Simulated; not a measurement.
# KEu3 (Pm-3m): equation of state

How stiff is KEu3 in PBE, and what volume does it want? The cell is scaled to several volumes.

Everything below comes from runs of the program. Logs are shortened: lines on timing, memory, paths and dates and some standing lists are left out, and cuts for length are marked.

### 1 The structure

The structure is cubic, space group Pm-3m (No. 221). The conventional cell has a = 5.885 Å, b = 5.885 Å, c = 5.885 Å, α = 90.00°, β = 90.00°, γ = 90.00°. Around Eu (site symmetry 4/mmm) lie 8 Eu at 4.16 Å and 4 K at 4.16 Å. Around K (site symmetry m-3m) lie 12 Eu at 4.16 Å.

The cell comes from a database or a generator and needn't be the stable form of this composition.

### 2 Single point, PBE, collinear spin, ferromagnetic start, 47.90 Å³/atom (volume scaled by 0.94)

input.yaml reads:

```yaml
crystal:
  lattice:
    - [5.7649034332, 0.0, 0.0]
    - [0.0, 5.7649034332, 0.0]
    - [0.0, 0.0, 5.7649034332]
  atoms:
    - { symbol: Eu, position: [0.5, 0.5, 0.0], spin: 7.0 }
    - { symbol: Eu, position: [0.5, 0.0, 0.5], spin: 7.0 }
    - { symbol: Eu, position: [0.0, 0.5, 0.5], spin: 7.0 }
    - { symbol: K, position: [0.0, 0.0, 0.0] }
hamiltonian:
  xc: pbe
  pseudopotentials: { kind: paw }
magnetization:
  spin_polarized: true
kpoints:
  mp_grid: { grid: [5, 5, 5] }
scf:
  occupations: { method: fermi_dirac, width: 0.05 }
output:
  forces: true
  stress: true
  eigenvalues: true
```

Potentials or basis: built-in PAW.

Launch:

```console
$ dft run input.yaml --threads 2 --pin off --max-ram 5120MiB --backend cpu --events-out ev --progress --plain --runs-dir out
```

The log of the run:

```text
Warning: RAYON_NUM_THREADS=2 ignored (pool sized by the plan → 2); use --threads N
Engine: dft, aarch64-unknown-linux-gnu
Pseudopotentials: kind: paw
Pseudopotential: Eu, paw, valence charge 17, recommended cutoff 420 eV (normal), Eu.paw
Pseudopotential: K, paw, valence charge 9, recommended cutoff 420 eV (normal), K.paw
Functional definition: PBE
  parameter kappa = 0.804
  parameter beta = 0.06672455060314922
  exchange = pbe_x(kappa = kappa, mu = beta*pi^2/3)
  correlation = pbe_c(beta = beta)
Crystal: 4 atoms, lattice volume = 191.591 Å³
Basis set: ecut = 420 eV, 3743 PW (Γ), exchange–correlation on 80×80×80 points (8 copies of the dense FFT grid, shifted against one another)
Bands: 49, of which v1, the nominal top of the filled ones, is band 30 counted from 1 (29 counted from 0)
Symmetry: 48 space group operations
Space group: Pm-3m (ITA 221), of the structure as read, at distance tolerance 5.8e-5 Å
Magnetic group: BNS 221.92 (UNI 1594), of the structure as read, at distance tolerance 5.8e-5 Å
k-points: 10 of 125
Non-local potential: Eu, projectors of the file, l = 0: 3, l = 1: 2, l = 2: 2, l = 3: 3
Non-local potential: K, projectors of the file, l = 0: 3, l = 1: 2, l = 2: 2
PAW form: soft (Blöchl's): semilocal exchange-correlation on the pseudo side does not see the compensation charge
PAW one-centre angular grid: Eu, 590 points (default); XC on 64 Gauss nodes
PAW one-centre angular grid: K, 110 points (default); XC on 64 Gauss nodes
Initial density: superposition of atomic densities (chi_scale 0.1, normalization cell)
Starting moments: Σ|m| = 21 μB on 3 of 4 sites
Initial wavefunctions: pseudopotential atomic-orbital guess
Functional: x = pbe(κ = 0.804, μ = 0.2195149727645171), c = pbe(β = 0.06672455060314922)
iter 1 solved again at ethr=2.63e-3 eV; its pass at ethr=3.10e-3 eV (dr2=1.58e0 eV) is discarded
SCF iter   1: F=—  HF=-27832.696560 eV  |F-HF|=—  |Δ(HF+E_count)|=         —  Δρ=4.26e-2 (↑4.26e-2 ↓1.58e-2)  dr2=1.58e0  dr2_m=1.42e0  M=22.255 μB ∫|m|=22.255 μB  β_m=0.30  ethr=2.63e-3  ⟨swp⟩=1.0  Hψ=4734  notcnv=0
Mixer restart at iter 1: flushing history
preconditioner: auto → Kerker (q_TF=auto, 2.248 Å⁻¹)  [metal: Δε(μ)=0.027 eV  Ē_g=5.818 eV  σ=0.050 eV  W_gap=0.14  n_scr=32 (ndim 8)  ℏωp=15.6 eV  f_vac=0.000  D(μ)=19.43/eV (n_scr^D=250)]
spin=Collinear: Kerker preconditioning applied to the charge; magnetization (m = ρ↑ − ρ↓) channel mixes plain (no charge-response kernel on spin).
SCF iter   2: F=—  HF=-27833.792767 eV  |F-HF|=—  |Δ(HF+E_count)|=    1.10e0  Δρ=2.61e-2 (↑2.61e-2 ↓1.11e-2)  dr2=5.79e-1  dr2_m=5.80e-1  M=22.290 μB ∫|m|=22.290 μB  β_m=0.46  ethr=2.63e-3  ⟨swp⟩=3.9  Hψ=2070  notcnv=0
SCF iter   3: F=—  HF=-27835.213481 eV  |F-HF|=—  |Δ(HF+E_count)|=    1.42e0  Δρ=1.47e-2 (↑1.47e-2 ↓3.72e-3)  dr2=3.22e-1  dr2_m=1.37e-1  M=22.531 μB ∫|m|=22.531 μB  β_m=0.70  ethr=9.65e-4  ⟨swp⟩=3.6  Hψ=2691  notcnv=0  defer=1
SCF iter   4: F=—  HF=-27836.255813 eV  |F-HF|=—  |Δ(HF+E_count)|=    1.04e0  Δρ=3.96e-3 (↑3.96e-3 ↓2.82e-3)  dr2=1.16e-1  dr2_m=4.52e-3  M=22.824 μB ∫|m|=22.824 μB  β_m=0.85  ethr=5.37e-4  ⟨swp⟩=5.2  Hψ=3115  notcnv=0  defer=53
SCF iter   5: F=—  HF=-27836.347261 eV  |F-HF|=—  |Δ(HF+E_count)|=   9.14e-2  Δρ=1.06e-3 (↑1.06e-3 ↓8.58e-4)  dr2=5.71e-3  dr2_m=5.62e-4  M=22.690 μB ∫|m|=22.690 μB  β_m=0.92  ethr=1.94e-4  ⟨swp⟩=5.5  Hψ=3198  notcnv=0  defer=63
SCF iter   6: F=—  HF=-27836.353519 eV  |F-HF|=—  |Δ(HF+E_count)|=   6.26e-3  Δρ=8.66e-4 (↑8.66e-4 ↓2.80e-4)  dr2=2.42e-3  dr2_m=3.69e-4  M=22.638 μB ∫|m|=22.638 μB  β_m=0.96  ethr=9.52e-6  ⟨swp⟩=3.1  Hψ=2110  notcnv=0  defer=64
SCF iter   7: F=—  HF=-27836.354735 eV  |F-HF|=—  |Δ(HF+E_count)|=   1.22e-3  Δρ=1.22e-4 (↑1.22e-4 ↓7.31e-5)  dr2=1.06e-4  dr2_m=4.42e-6  M=22.604 μB ∫|m|=22.604 μB  β_m=0.98  ethr=4.03e-6  ⟨swp⟩=2.9  Hψ=1961  notcnv=0  defer=64
SCF iter   8: F=—  HF=-27836.354752 eV  |F-HF|=—  |Δ(HF+E_count)|=   1.68e-5  Δρ=4.76e-5 (↑4.76e-5 ↓2.78e-5)  dr2=1.38e-5  dr2_m=6.43e-7  M=22.596 μB ∫|m|=22.596 μB  β_m=0.99  ethr=1.77e-7  ⟨swp⟩=2.6  Hψ=1590  notcnv=0  defer=64
SCF iter   9: F=—  HF=-27836.379275 eV  |F-HF|=—  |Δ(HF+E_count)|=   2.45e-2  Δρ=1.14e-4 (↑1.14e-4 ↓7.35e-5)  dr2=1.33e-4  dr2_m=2.98e-6  M=22.586 μB ∫|m|=22.586 μB  β_m=0.99  ethr=2.31e-8  ⟨swp⟩=3.6  Hψ=2013  notcnv=0  defer=64
SCF iter  10: F=—  HF=-27836.379273 eV  |F-HF|=—  |Δ(HF+E_count)|=   1.58e-6  Δρ=1.25e-4 (↑1.25e-4 ↓7.63e-5)  dr2=1.48e-4  dr2_m=3.79e-6  M=22.587 μB ∫|m|=22.587 μB  β_m=1.00  ethr=2.31e-8  ⟨swp⟩=1.1  Hψ=981  notcnv=0  defer=64
SCF iter  11: F=—  HF=-27836.379281 eV  |F-HF|=—  |Δ(HF+E_count)|=   7.96e-6  Δρ=7.57e-5 (↑7.57e-5 ↓2.85e-5)  dr2=2.50e-5  dr2_m=2.16e-6  M=22.584 μB ∫|m|=22.584 μB  β_m=0.95  ethr=2.31e-8  ⟨swp⟩=2.9  Hψ=1607  notcnv=0  defer=64
SCF iter  12: F=—  HF=-27836.379283 eV  |F-HF|=—  |Δ(HF+E_count)|=   2.36e-6  Δρ=1.50e-5 (↑1.50e-5 ↓1.23e-5)  dr2=1.96e-6  dr2_m=8.85e-8  M=22.583 μB ∫|m|=22.583 μB  β_m=0.97  ethr=2.31e-8  ⟨swp⟩=2.0  Hψ=1560  notcnv=0  defer=64
SCF iter  13: F=—  HF=-27836.379284 eV  |F-HF|=—  |Δ(HF+E_count)|=   1.06e-6  Δρ=5.62e-6 (↑5.62e-6 ↓1.94e-6)  dr2=4.52e-8  dr2_m=1.78e-8  M=22.582 μB ∫|m|=22.582 μB  β_m=0.99  ethr=3.26e-9  ⟨swp⟩=2.1  Hψ=1491  notcnv=0  defer=64
SCF iter  14: F=—  HF=-27836.379285 eV  |F-HF|=—  |Δ(HF+E_count)|=   1.46e-7  Δρ=2.76e-6 (↑2.76e-6 ↓1.69e-6)  dr2=3.31e-8  dr2_m=4.24e-9  M=22.582 μB ∫|m|=22.582 μB  β_m=0.99  ethr=7.54e-11  ⟨swp⟩=3.2  Hψ=1707  notcnv=0  defer=64
SCF iter  15: F=-27836.379285 eV  HF=-27836.379285 eV  |F-HF|=1.22e-9  |Δ(HF+E_count)|=   5.23e-8  Δρ=1.38e-6 (↑1.38e-6 ↓6.99e-7)  dr2=1.68e-8  dr2_m=4.54e-10  M=22.582 μB ∫|m|=22.582 μB  ethr=5.52e-11  ⟨swp⟩=8.5  Hψ=5116  notcnv=0
SCF 1 converged in 15 iterations: F = -27836.379285 eV  dr2 = 1.68e-8
SCF converged after 15 iterations
Magnetization: 22.5821 μB (41.2911 up, 18.7089 down)
Absolute magnetization: 22.5821 μB (∫|ρ↑−ρ↓|, with the PAW one-centre terms)
Spin contamination: 0.0155 ħ² per cell (⟨S²⟩ above its minimum at these occupations)
Per-site moments (μB) at R_I (Å): [(7.191079508537118, 1.681515953081798), (7.191079508537112, 1.681515953081798), (7.191079508537104, 1.681515953081798), (0.09941641806416078, 1.681515953081798)]
Free energy (F): -27836.379285 eV
Harris-Foulkes:  -27836.379285 eV  (|F-HF|=1.22e-9)
Internal energy: -27836.329818 eV  (E = F + TS)
E sigma→0 (E₀):  -27836.354551 eV
Entropy (-TS):   -0.049467 eV (-12.367 meV/atom)
Fermi energy:    6.785388 eV
--- Per-component energies (eV) ---
  E_band       = -350.270078
  E_kinetic    = 1297.161762
  E_local      = -7734.736868  (includes V_loc(G=0)·N_el)
  E_nonlocal   = 1447.976065
  E_hartree    = 3054.827556
  E_xc         = -659.733130
  E_vxc        = -764.091748  (∫ρ·V_xc dr)
  E_paw        = -19953.201283  (= ΣΔE_a)
  E_vpaw       = -706.229667  (= ΣTr[D̂ρ^β])
  E_aug_tail   = -0.000003  (compensation charges beyond the density's cutoff)
  E_ewald      = -5288.623917
  E_smearing   = -0.049467  (= −TS)
  E_closure    = 0.000000  (closes the sum)
  Σ components = -27836.379285   (vs F -27836.379285, Δ=0.00e0)
--- Forces (eV/Å), atoms counted from 1 ---
  atom   1  Eu    -0.00000000    -0.00000000     0.00000000
  atom   2  Eu     0.00000000    -0.00000000     0.00000000
  atom   3  Eu     0.00000000     0.00000000    -0.00000000
  atom   4  K     -0.00000000     0.00000000    -0.00000000
  max |Σ_I F_I| component: 5.64e-29 eV/Å
--- Stress (GPa, compression-positive) ---
        0.282878       0.000000       0.000000
        0.000000       0.282878       0.000000
        0.000000       0.000000       0.282878
  P = ⅓ Tr σ = 0.2829 GPa (2.829 kbar)
--- Band table (eV; the first three rows and the last of 20) ---
  k-point 0 ↑: bands = ["-34.9878", "-34.9701", "-34.9701", "-24.2957", "-13.8685", "-13.8685", "-13.8685", "-13.7642", "-13.7642", "-13.7642", "-13.6692", "-13.6692", "-13.6692", "-7.8239", "-7.8239", "-7.8239", "2.8699", "5.6679", "5.9286", "5.9286", "6.2385", "6.2713", "6.2713", "6.2713", "6.2776", "6.2776", "6.2776", "6.2853", "6.2853", "6.2853", "6.3214", "6.3214", "6.3214", "6.3548", "6.3548", "6.3548", "6.3596", "6.3596", "6.3596", "6.3685", "6.3685", "6.6696", "6.6696", "6.6696", "8.3734", "8.3734", "8.3734", "9.0174", "9.0174"]
  k-point 1 ↑: bands = ["-34.9863", "-34.9716", "-34.9702", "-24.2957", "-13.8581", "-13.8581", "-13.8521", "-13.7675", "-13.7675", "-13.7651", "-13.6880", "-13.6764", "-13.6764", "-7.8273", "-7.8245", "-7.8245", "3.1145", "5.6110", "5.9056", "6.1103", "6.2407", "6.2719", "6.2719", "6.2747", "6.2777", "6.2799", "6.2816", "6.2816", "6.2902", "6.2902", "6.3202", "6.3202", "6.3267", "6.3346", "6.3379", "6.3379", "6.3495", "6.3521", "6.3521", "6.3684", "6.4163", "6.7890", "6.7890", "6.8178", "8.1123", "8.1123", "8.1533", "8.7662", "9.1656"]
  k-point 2 ↑: bands = ["-34.9828", "-34.9750", "-34.9701", "-24.2957", "-13.8364", "-13.8364", "-13.8115", "-13.7774", "-13.7774", "-13.7666", "-13.7325", "-13.6886", "-13.6886", "-7.8329", "-7.8255", "-7.8255", "3.7750", "4.8705", "6.1450", "6.2472", "6.2542", "6.2566", "6.2724", "6.2724", "6.2736", "6.2841", "6.2844", "6.2924", "6.2924", "6.3026", "6.3026", "6.3131", "6.3131", "6.3205", "6.3205", "6.3357", "6.3364", "6.3364", "6.3682", "6.4247", "6.8529", "7.0823", "7.0823", "7.0991", "7.6587", "7.6587", "8.2303", "8.3164", "8.9852"]
  k-point 9 ↓: bands = ["-31.8051", "-31.8028", "-31.8028", "-24.2701", "-11.5385", "-11.4821", "-11.4821", "-11.4819", "-11.2874", "-11.2874", "-11.2818", "-11.2405", "-11.2405", "-7.8041", "-7.8022", "-7.8022", "5.8107", "6.2679", "6.2679", "6.5201", "7.7721", "7.8780", "7.8780", "8.0386", "9.1062", "9.1062", "9.3879", "9.5387", "9.8308", "9.8308", "10.2516", "10.2516", "10.7114", "10.8099", "10.8099", "10.8471", "10.8675", "10.8675", "10.8898", "10.9440", "10.9440", "11.0565", "11.0565", "11.0750", "11.1230", "11.1281", "11.1281", "11.1434", "11.1434"]
```

It took 14 s on 2 threads of Arm Neoverse V1, shared host; peak memory 0.55 GiB.

Results:

```yaml
Free_energy: -27836.3793 eV
Pressure: 0.3 GPa
Band_gap_on_the_k_mesh: none (metal or under the smearing width)
Net_moment: 22.58 μB per cell
Absolute_moment: 22.58 μB per cell
Site_moments: Eu +7.19; K +0.10 μB
```

Caveat: spin-orbit coupling is left out, which moves the levels of the heavy elements; without U or exact exchange the f levels are misplaced, which can close gaps and shift moments and volumes.

### 3 Single point, PBE, collinear spin, ferromagnetic start, 48.92 Å³/atom (volume scaled by 0.96)

Changes to input.yaml since step 2:

```diff
@@ -2,5 +2,5 @@
   lattice:
-    - [5.7649034332, 0.0, 0.0]
-    - [0.0, 5.7649034332, 0.0]
-    - [0.0, 0.0, 5.7649034332]
+    - [5.8055026824, 0.0, 0.0]
+    - [0.0, 5.8055026824, 0.0]
+    - [0.0, 0.0, 5.8055026824]
   atoms:
```

Potentials or basis: built-in PAW.

Launch:

```console
$ dft run input.yaml --threads 2 --pin off --max-ram 5120MiB --backend cpu --events-out ev --progress --plain --runs-dir out
```

It took 14 s on 2 threads of Arm Neoverse V1, shared host; peak memory 0.55 GiB.

The run converged. Its results:

```
Free energy            : -27836.3839 eV
Pressure               : 0.1 GPa
Band gap on the k mesh : none (metal or under the smearing width)
Net moment             : 22.54 μB per cell
Absolute moment        : 22.54 μB per cell
Site moments           : Eu +7.19; K +0.10 μB
```

Caveat: spin-orbit coupling is left out, which moves the levels of the heavy elements; without U or exact exchange the f levels are misplaced, which can close gaps and shift moments and volumes.

### 4 Single point, PBE, collinear spin, ferromagnetic start, 49.94 Å³/atom (volume scaled by 0.98)

Changes to input.yaml since step 3:

```diff
@@ -2,5 +2,5 @@
   lattice:
-    - [5.8055026824, 0.0, 0.0]
-    - [0.0, 5.8055026824, 0.0]
-    - [0.0, 0.0, 5.8055026824]
+    - [5.8455418971, 0.0, 0.0]
+    - [0.0, 5.8455418971, 0.0]
+    - [0.0, 0.0, 5.8455418971]
   atoms:
```

Launch:

```console
$ dft run input.yaml --threads 2 --pin off --max-ram 5120MiB --backend cpu --events-out ev --progress --plain --runs-dir out
```

It took 15 s on 2 threads of Arm Neoverse V1, shared host; peak memory 0.55 GiB.

The run converged. Its results:

| Property | Result |
| --- | --- |
| Free energy | -27836.3837 eV |
| Pressure | -0.1 GPa |
| Band gap on the k mesh | none (metal or under the smearing width) |
| Net moment | 22.51 μB per cell |
| Absolute moment | 22.51 μB per cell |
| Site moments | Eu +7.19; K +0.09 μB |

Caveat: spin-orbit coupling is left out, which moves the levels of the heavy elements; without U or exact exchange the f levels are misplaced, which can close gaps and shift moments and volumes.

### 5 Single point, PBE, collinear spin, ferromagnetic start, 50.96 Å³/atom

Changes to input.yaml since step 4:

```diff
@@ -2,5 +2,5 @@
   lattice:
-    - [5.8455418971, 0.0, 0.0]
-    - [0.0, 5.8455418971, 0.0]
-    - [0.0, 0.0, 5.8455418971]
+    - [5.88504, 0.0, 0.0]
+    - [0.0, 5.88504, 0.0]
+    - [0.0, 0.0, 5.88504]
   atoms:
```

Launch:

```console
$ dft run input.yaml --threads 2 --pin off --max-ram 5120MiB --backend cpu --events-out ev --progress --plain --runs-dir out
```

Wall time 15 s (2 threads of Arm Neoverse V1, shared host); peak memory 0.56 GiB.

It converged, with:

* Free energy: -27836.3791 eV
* Pressure: -0.3 GPa
* Band gap on the k mesh: none (metal or under the smearing width)
* Net moment: 22.48 μB per cell
* Absolute moment: 22.48 μB per cell
* Site moments: Eu +7.18; K +0.09 μB

Caveat: spin-orbit coupling is left out, which moves the levels of the heavy elements; without U or exact exchange the f levels are misplaced, which can close gaps and shift moments and volumes.

### 6 Single point, PBE, collinear spin, ferromagnetic start, 51.97 Å³/atom (volume scaled by 1.02)

Changes to input.yaml since step 5:

```diff
@@ -2,5 +2,5 @@
   lattice:
-    - [5.88504, 0.0, 0.0]
-    - [0.0, 5.88504, 0.0]
-    - [0.0, 0.0, 5.88504]
+    - [5.9240149107, 0.0, 0.0]
+    - [0.0, 5.9240149107, 0.0]
+    - [0.0, 0.0, 5.9240149107]
   atoms:
@@ -23 +23,5 @@
   eigenvalues: true
+  write_density: true
+  write_potential: true
+  elf: true
+  volumetric_format: npy
```

Potentials or basis: built-in PAW.

Launch:

```console
$ dft run input.yaml --threads 2 --pin off --max-ram 5120MiB --backend cpu --events-out ev --progress --plain --runs-dir out
```

Wall time 16 s (2 threads of Arm Neoverse V1, shared host); peak memory 0.55 GiB.

It converged, with:

```
Free energy            : -27836.3704 eV
Pressure               : -0.4 GPa
Band gap on the k mesh : none (metal or under the smearing width)
Net moment             : 22.45 μB per cell
Absolute moment        : 22.45 μB per cell
Site moments           : Eu +7.18; K +0.08 μB
```

Caveat: spin-orbit coupling is left out, which moves the levels of the heavy elements; without U or exact exchange the f levels are misplaced, which can close gaps and shift moments and volumes.

### 7 Single point, PBE, collinear spin, ferromagnetic start, 52.99 Å³/atom (volume scaled by 1.04)

Changes to input.yaml since step 6:

```diff
@@ -2,5 +2,5 @@
   lattice:
-    - [5.9240149107, 0.0, 0.0]
-    - [0.0, 5.9240149107, 0.0]
-    - [0.0, 0.0, 5.9240149107]
+    - [5.9624836179, 0.0, 0.0]
+    - [0.0, 5.9624836179, 0.0]
+    - [0.0, 0.0, 5.9624836179]
   atoms:
@@ -23,5 +23 @@
   eigenvalues: true
-  write_density: true
-  write_potential: true
-  elf: true
-  volumetric_format: npy
```

Launch:

```console
$ dft run input.yaml --threads 2 --pin off --max-ram 5120MiB --backend cpu --events-out ev --progress --plain --runs-dir out
```

Wall time 17 s (2 threads of Arm Neoverse V1, shared host); peak memory 0.58 GiB.

Results (log left out):

| Item | Value |
| --- | --- |
| Free energy | -27836.3580 eV |
| Pressure | -0.6 GPa |
| Band gap on the k mesh | none (metal or under the smearing width) |
| Net moment | 22.43 μB per cell |
| Absolute moment | 22.43 μB per cell |
| Site moments | Eu +7.18; K +0.08 μB |

Caveat: spin-orbit coupling is left out, which moves the levels of the heavy elements; without U or exact exchange the f levels are misplaced, which can close gaps and shift moments and volumes.

### 8 Single point, PBE, collinear spin, ferromagnetic start, 54.01 Å³/atom (volume scaled by 1.06)

Changes to input.yaml since step 7:

```diff
@@ -2,5 +2,5 @@
   lattice:
-    - [5.9624836179, 0.0, 0.0]
-    - [0.0, 5.9624836179, 0.0]
-    - [0.0, 0.0, 5.9624836179]
+    - [6.0004622445, 0.0, 0.0]
+    - [0.0, 6.0004622445, 0.0]
+    - [0.0, 0.0, 6.0004622445]
   atoms:
```

Launch:

```console
$ dft run input.yaml --threads 2 --pin off --max-ram 5120MiB --backend cpu --events-out ev --progress --plain --runs-dir out
```

Run time: 15 s. Hardware: 2 threads of Arm Neoverse V1, shared host; peak memory 0.58 GiB.

It converged, with:

| Item | Value |
| --- | --- |
| Free energy | -27836.3422 eV |
| Pressure | -0.7 GPa |
| Band gap on the k mesh | none (metal or under the smearing width) |
| Net moment | 22.42 μB per cell |
| Absolute moment | 22.42 μB per cell |
| Site moments | Eu +7.18; K +0.08 μB |

Caveat: spin-orbit coupling is left out, which moves the levels of the heavy elements; without U or exact exchange the f levels are misplaced, which can close gaps and shift moments and volumes.

### 9 Equation of state, PBE, collinear spin, ferromagnetic start

Potentials or basis: built-in PAW.

This step only gathers the single runs of the series.

What came out:

```yaml
Equilibrium_volume: 49.38 Å³/atom
Bulk_modulus: 8.8 GPa
Pressure_derivative_of_the_bulk_modulus: 3.3
```

Energy against volume, from the lowest point:
| volume (Å³/atom) | energy (meV/atom) |
| --- | --- |
| 47.898 | 1.16 |
| 48.917 | 0.00 |
| 49.936 | 0.06 |
| 50.955 | 1.21 |
| 51.974 | 3.39 |
| 52.993 | 6.48 |
| 54.012 | 10.44 |

Caveat: spin-orbit coupling is left out, which moves the levels of the heavy elements; without U or exact exchange the f levels are misplaced, which can close gaps and shift moments and volumes.
